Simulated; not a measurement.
# SiTe4H: a trial structure relaxed, part 4 of 4

Aim: relax a trial structure of SiTe4H and see where it ends.

DFT PBE, scalar-relativistic, plane waves, PAW. Earlier steps stand in the parts before.

## Step 7: Outcome

The summary covers parts 1 to 4. Changes of volume or cell count from the first structure of part 1.

```
                                                              quantity                                                                       value
                                symmetry at the end (tolerance 0.05 Å)                                                space group P6/mmm (No. 191)
                                                     conventional cell  a = 5.416 Å, b = 5.416 Å, c = 6.122 Å, α = 90.00°, β = 90.00°, γ = 120.00°
                                                                volume                                                               25.92 Å³/atom
energy over the elements (uncorrected; H, N, O, F and Cl as molecules)                                                               +0.75 eV/atom
                                                       gap on the mesh                                                                none (metal)
```

What this shows: The space group P6/mmm (No. 191) is kept, and the volume per atom grows by 17.9 % from the first guess. The formation energy is positive, so the separate elements lie lower. No finished test with a distortion of lower symmetry is shown, so the end may be a saddle point. Spin-orbit coupling is left out for Te.

Timing: 5 of the runs behind this (inputs of 6 atoms) needed 6.8 s to 2.9 min of wall time each (median 37 s), on one thread of Intel Xeon at 2.7 GHz. For example: PBE single point, 6.8 s; PBE cell relaxation (3 runs), 37 s to 2.9 min each. Launch command: `dft run input.yaml --threads 1 --pin off --max-ram 2560MiB --backend cpu --events-out ev --progress --plain --runs-dir out`. Each time covers all that its run computed. The hosts were shared, and the program was a development build.
